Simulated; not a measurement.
# The series with 16 electrons, Ac⁷³⁺ to Ds⁹⁴⁺

What does a rising nuclear charge do to the levels of a fixed set of electrons? The series is run ion by ion, each ion in its NIST ground configuration.

Program: a radial shooting solver on a logarithmic mesh, Libxc functionals. Level of theory: Dirac Kohn-Sham, PBE, spin-unpolarised, spherical densities, point nucleus; open shells are shared between the two j in proportion to 2j + 1. These are calculated values, not measurements, unless marked.

**1. The system**

```
electrons     : 16
ions          : Ac⁷³⁺, U⁷⁶⁺, Am⁷⁹⁺, Cf⁸²⁺, Md⁸⁵⁺, Rf⁸⁸⁺, Bh⁹¹⁺, Ds⁹⁴⁺
configuration : NIST ground configuration of each
```

**2. Ac⁷³⁺, [Ne] 3s2 3p4**

Input:

```text
Z 89
configuration [Ne] 3s2 3p4 4s0 3d0
relativity Dirac
functional pbe,pbe
spin unpolarised
j_filling average
nucleus point
c 137.035999084
```

**3. U⁷⁶⁺, [Ne] 3s2 3p4**

Changes since step 2:

```diff
@@ -1,2 +1,2 @@
-Z 89
+Z 92
 configuration [Ne] 3s2 3p4 4s0 3d0
```

**4. Am⁷⁹⁺, [Ne] 3s2 3p4**

Changes since step 3:

```diff
@@ -1,2 +1,2 @@
-Z 92
+Z 95
 configuration [Ne] 3s2 3p4 4s0 3d0
```

**5. Cf⁸²⁺, [Ne] 3s2 3p4**

Changes since step 4:

```diff
@@ -1,2 +1,2 @@
-Z 95
+Z 98
 configuration [Ne] 3s2 3p4 4s0 3d0
```

**6. Md⁸⁵⁺, [Ne] 3s2 3p4**

Changes since step 5:

```diff
@@ -1,2 +1,2 @@
-Z 98
+Z 101
 configuration [Ne] 3s2 3p4 4s0 3d0
```

**7. Rf⁸⁸⁺, [Ne] 3s2 3p4**

Changes since step 6:

```diff
@@ -1,2 +1,2 @@
-Z 101
+Z 104
 configuration [Ne] 3s2 3p4 4s0 3d0
```

**8. Bh⁹¹⁺, [Ne] 3s2 3p4**

Changes since step 7:

```diff
@@ -1,2 +1,2 @@
-Z 104
+Z 107
 configuration [Ne] 3s2 3p4 4s0 3d0
```

**9. Ds⁹⁴⁺, [Ne] 3s2 3p4**

Changes since step 8:

```diff
@@ -1,2 +1,2 @@
-Z 107
+Z 110
 configuration [Ne] 3s2 3p4 4s0 3d0
```

**Question.** What will these runs give? Wanted: for each run, ion; E; ε(3p1/2); ε(3p3/2); ε(3d3/2, empty); ε(3d5/2, empty); ε(4s1/2, empty); <r>(3p3/2).

As calculated:

| ion | E (hartree) | ε(3p1/2) (eV) | ε(3p3/2) (eV) | ε(3d3/2, empty) (eV) | ε(3d5/2, empty) (eV) | ε(4s1/2, empty) (eV) | <r>(3p3/2) (bohr) |
| --- | --- | --- | --- | --- | --- | --- | --- |
| Ac⁷³⁺ | -19099.7118 | -10116.4 | -9226.9 | -8923.8 | -8726.1 | -5474.6 | 0.1494 |
| U⁷⁶⁺ | -20648.0211 | -11032.8 | -9981.1 | -9664.7 | -9435.0 | -5962.2 | 0.1436 |
| Am⁷⁹⁺ | -22286.1113 | -12007.1 | -10767.4 | -10437.6 | -10171.9 | -6478.3 | 0.1382 |
| Cf⁸²⁺ | -24020.9600 | -13043.7 | -11586.2 | -11242.7 | -10936.9 | -7024.8 | 0.1331 |
| Md⁸⁵⁺ | -25860.8852 | -14148.0 | -12437.8 | -12080.5 | -11730.1 | -7603.9 | 0.1284 |
| Rf⁸⁸⁺ | -27815.9369 | -15326.2 | -13322.6 | -12951.4 | -12551.6 | -8218.2 | 0.1239 |
| Bh⁹¹⁺ | -29898.4510 | -16586.3 | -14241.1 | -13855.8 | -13401.2 | -8870.9 | 0.1197 |
| Ds⁹⁴⁺ | -32123.8579 | -17937.6 | -15193.7 | -14794.1 | -14279.2 | -9565.8 | 0.1158 |

From Ac⁷³⁺ to Ds⁹⁴⁺ the 3p3/2 level deepens by a factor 1.65 and shrinks by a factor 1.29. The order of these tabulated levels, which need not hold every outer shell, does not change along the series.

Timing: 8 timed runs behind this took 0.09 to 0.13 s of wall time each (median 0.11 s), on one thread (processor not recorded).
